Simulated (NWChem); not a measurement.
# H2 (hydrogen) at PBE0/cc-pVTZ-DK (DKH3)

Aim: the energy change on altering one bond length of H2 (hydrogen) at PBE0/cc-pVTZ-DK (DKH3), from 2 runs. 

Program for the calculation: NWChem 7.3.0.

1 further run of the same task is left out (set aside as unsound or not needed).

**What is known from experiment.**

H₂ is two protons held by a single σ bond made of one electron pair, and its light nuclei make zero-point motion and isotopic mass matter in almost every measured energy. Coulomb explosion imaging of a supersonic jet gives an equilibrium distance of 1.34 a.u., from a Morse fit to the measured potential [9]. This is unusually short against the accepted value of about 1.4 a.u. and is a poor test of a calculated bond length.

The strength of the bond has been measured very precisely in D₂. Laser spectroscopy of a supersonic beam gives an adiabatic ionization energy of 124745.39374 ± 0.00003 cm⁻¹ between rovibrational ground levels, and a thermochemical cycle then gives D₀ = 36748.36228 ± 0.00003 cm⁻¹ for the centroid of the N = 0 level [5]. The static well depth of D₂ is greater than D₀ by the zero-point energy, roughly 0.19 eV. The static adiabatic ionization energy lies above the measured one by roughly 0.09 eV, because the ion is more weakly bound and has less zero-point energy.

Rotation of H₂ appears in the Raman spectrum of para-enriched gas at about 3 bar and room temperature, with lines at 355 (J = 0→2), 586 (1→3), 812 (2→4) and 1032 cm⁻¹ (3→5) [6]. High in the ground-state well, the v = 11 levels of H₂ with J = 1, 3, 4 and 5 lie at 32937.7554 ± 0.0016, 33186.4791 ± 0.0016, 33380.1025 ± 0.0033 and 33615.5371 ± 0.0018 cm⁻¹ above v = 0, J = 0; they were extracted from two-photon EF–X transitions using known EF level energies [7]. They test the anharmonic part of the potential, not a harmonic frequency.

Electronic excitation weakens the bond. In VUV absorption of D₂, the B state has its v = 0 and v = 1 levels (J = 0) at 90633.47 and 91575.79 cm⁻¹ above the ground level, each ± 0.03 cm⁻¹ [4], a much smaller vibrational spacing than in the ground state. The C ¹Πᵤ⁻ level with v = 0, J = 1 lies at 99424.672 ± 0.006 cm⁻¹, an earlier laser value quoted in [4]. The Q(1) line of the D–X (0,0) band of D₂ is at 113162.66 ± 0.06 cm⁻¹ [8].

Electron energy loss shows broader envelopes. Fits averaged over beam energies of 14–25 keV put the main excitation peak at 12.67 ± 0.02 eV in H₂ and 12.80 ± 0.04 eV in D₂, for gas at about 30 K [2]. A fit with three excitation peaks at 18.6 keV, on gas with 96 % D₂, gives 11.793 ± 0.020, 12.730 ± 0.005 and 14.875 ± 0.011 eV [3]. The two D₂ values near 12.8 eV are not the same quantity: the first is the only excitation peak in its fit, the second is one of three.

The closed shell interacts only weakly with rare gases. At room temperature, the second virial coefficient of the deuteron shielding of dilute D₂, after subtraction of an estimated bulk susceptibility term, is −0.55 ± 0.20 in He, 0.27 ± 0.09 in Ne and −3.78 ± 0.62 ppm mL/mol in Ar [1]. The Ne value is a small difference of two large terms and is opposite in sign to the calculated −0.38 ppm mL/mol, so its sign is not secure.

Sources

[1] "Weak intermolecular interactions in gas-phase NMR" (2011, arXiv:1107.5261)
[2] "Electron scattering on hydrogen and deuterium molecules at 14-25 keV by the "Troitsk nu-mass" experiment" (2016, arXiv:1603.04243)
[3] "Precision measurement of the electron energy-loss function in tritium and deuterium gas for the KATRIN experiment" (2021, arXiv:2105.06930)
[4] "VUV Fourier-transform absorption study of the Lyman and Werner bands in D2" (2012, arXiv:1204.3024)
[5] "Improved Ionization and Dissociation Energies of the Deuterium Molecule" (2022, arXiv:2202.00532)
[6] "Reconversion of Parahydrogen Gas in Surfactant-Coated Glass NMR Tubes" (2023, doi:10.3390/molecules28052329)
[7] "Precision measurements and test of molecular theory in highly excited vibrational states of H2 (v = 11)" (2016, doi:10.1007/s00340-016-6570-1)
[8] "VUV Spectroscopic Study of the D^1\Pi State of Molecular Deuterium" (2013, arXiv:1301.0415)
[9] "Determination of the He-He, Ne-Ne, Ar-Ar, and H$_{2}$ interaction potential by wave function imaging" (2018, arXiv:1802.02787)

This is context; the session makes no direct comparison.

## Step 1: The molecule

The species is H2 (2 atoms), meant as a singlet with charge 0. As SMILES, `[H][H]`. Geometry: relaxed at PBE0-D4/def2-TZVP.

Bond lengths: H1–H2 0.746 Å.

## Step 2: Energy and forces at PBE0/cc-pVTZ-DK (DKH3)

Contents of run.xyz:

```xyz
2
H2
H      0.319300    -0.099200     0.165500
H     -0.319300     0.099200    -0.165500
```

Contents of run.nw:

```
start run
title "H2"
memory 2200 mb
charge 0
geometry noautoz
  load run.xyz
end
basis spherical
  * library cc-pVTZ-DK
end
relativistic
  douglas-kroll dk3
end
dft
  xc pbe0
  grid coarse
  direct
  mulliken
end
task dft gradient
```

Run with:

```
$ nwchem run.nw > run.out
```

What it wrote:

```text
[...]
 Group name             D4h
[...]
          Wavefunction type:  closed shell.
          No. of atoms     :     2
          No. of electrons :     2
[...]
          Charge           :     0
          Spin multiplicity:     1
[...]
          AO basis - number of functions:    28
[...]
              XC Information
              --------------
                         PBE0 Method XC Functional
                     Hartree-Fock (Exact) Exchange  0.250
          PerdewBurkeErnzerhof Exchange Functional  0.750
            Perdew 1991 LDA Correlation Functional  1.000 local
           PerdewBurkeErnz. Correlation Functional  1.000 non-local
[...]
 d= 0,ls=0.0,diis     1     -1.1669164584 -1.88D+00  1.79D-03  9.86D-03     0.4
[...]
 d= 0,ls=0.0,diis     4     -1.1684907909 -1.29D-07  1.57D-07  1.11D-10     0.8
         Total DFT energy =       -1.168490790895
      One electron energy =       -2.498489776520
           Coulomb energy =        1.313375882199
    Exchange-Corr. energy =       -0.692591188963
 Nuclear repulsion energy =        0.709214292389
[...]
      Total Density - Mulliken Population Analysis
     ---------------------------------------------
    Atom       Charge   Shell Charges
 -----------   ------   -------------------------------------------------------
    1 H    1     1.00   0.26  0.50  0.23  0.00  0.01  0.00
    2 H    1     1.00   0.26  0.50  0.23  0.00  0.01  0.00
[...]
  wavefunction    = closed shell
[...]
                         DFT ENERGY GRADIENTS
    atom               coordinates                        gradient
                 x          y          z           x          y          z
   1 H       0.000000   0.000000   0.705006    0.000000   0.000000   0.000535
   2 H       0.000000   0.000000  -0.705006    0.000000   0.000000  -0.000535
[...]
```

It took 1.7 s on 1 thread of AMD EPYC 7B13 (Zen 3), shared host; peak memory 0.14 GiB.

## Step 3: The distorted shape

Contents of geom.nw:

```
start geom
title "H2 PBE0"
memory total 2200 mb
charge 0
geometry units angstrom noautoz
 H     0.327422   -0.135584    0.123530
 H    -0.229489    0.111635   -0.217886
end
basis "ao basis" spherical
 H library cc-pVTZ-DK
end
relativistic
 douglas-kroll dk3
end
dft
 xc pbe0
 mult 1
 grid coarse
 direct
 mulliken
end
task dft gradient
```

Run with:

```
$ nwchem geom.nw > geom.out
```

What it wrote:

```text
[...]
 Group name             D4h
[...]
          Wavefunction type:  closed shell.
          No. of atoms     :     2
          No. of electrons :     2
[...]
          Charge           :     0
          Spin multiplicity:     1
[...]
          AO basis - number of functions:    28
[...]
              XC Information
              --------------
                         PBE0 Method XC Functional
                     Hartree-Fock (Exact) Exchange  0.250
          PerdewBurkeErnzerhof Exchange Functional  0.750
            Perdew 1991 LDA Correlation Functional  1.000 local
           PerdewBurkeErnz. Correlation Functional  1.000 non-local
[...]
 d= 0,ls=0.0,diis     1     -1.1653082223 -1.92D+00  1.75D-03  9.96D-03     0.4
[...]
 d= 0,ls=0.0,diis     4     -1.1668771082 -1.23D-07  1.75D-07  1.17D-10     0.8
         Total DFT energy =       -1.166877108228
      One electron energy =       -2.562958738529
           Coulomb energy =        1.347204668629
    Exchange-Corr. energy =       -0.708768507072
 Nuclear repulsion energy =        0.757645468745
[...]
      Total Density - Mulliken Population Analysis
     ---------------------------------------------
    Atom       Charge   Shell Charges
 -----------   ------   -------------------------------------------------------
    1 H    1     1.00   0.27  0.50  0.21  0.00  0.01  0.00
    2 H    1     1.00   0.27  0.50  0.21  0.00  0.01  0.00
[...]
  wavefunction    = closed shell
[...]
                         DFT ENERGY GRADIENTS
    atom               coordinates                        gradient
                 x          y          z           x          y          z
   1 H       0.000000   0.000000   0.659939    0.000000   0.000000  -0.038276
   2 H       0.000000   0.000000  -0.659939    0.000000   0.000000   0.038276
[...]
```

Run time: 1.7 s. Hardware: 1 thread of AMD EPYC 7B13 (Zen 3), shared host; peak memory 0.14 GiB.

## Step 4: Summary of results

Level: PBE0/cc-pVTZ-DK (DKH3).

```
                                                         quantity        value
                                        first shape: total energy  -1.16849 Eh
                                       first shape: dipole moment       0.00 D
                                         first shape: HOMO energy    -11.97 eV
                                         first shape: LUMO energy      1.98 eV
                                       first shape: HOMO–LUMO gap     13.95 eV
                            first shape: largest force on an atom   0.028 eV/Å
                                    distorted shape: total energy  -1.16688 Eh
                                   distorted shape: dipole moment       0.00 D
                                     distorted shape: HOMO energy    -12.25 eV
                                     distorted shape: LUMO energy      2.23 eV
                                   distorted shape: HOMO–LUMO gap     14.48 eV
                        distorted shape: largest force on an atom   1.968 eV/Å
energy change with the H1–H2 bond shortened from 0.746 to 0.698 Å     0.044 eV
```

**Reading.** With the H1–H2 bond shortened from 0.746 to 0.698 Å the energy rises by 0.04 eV (4.2 kJ/mol).
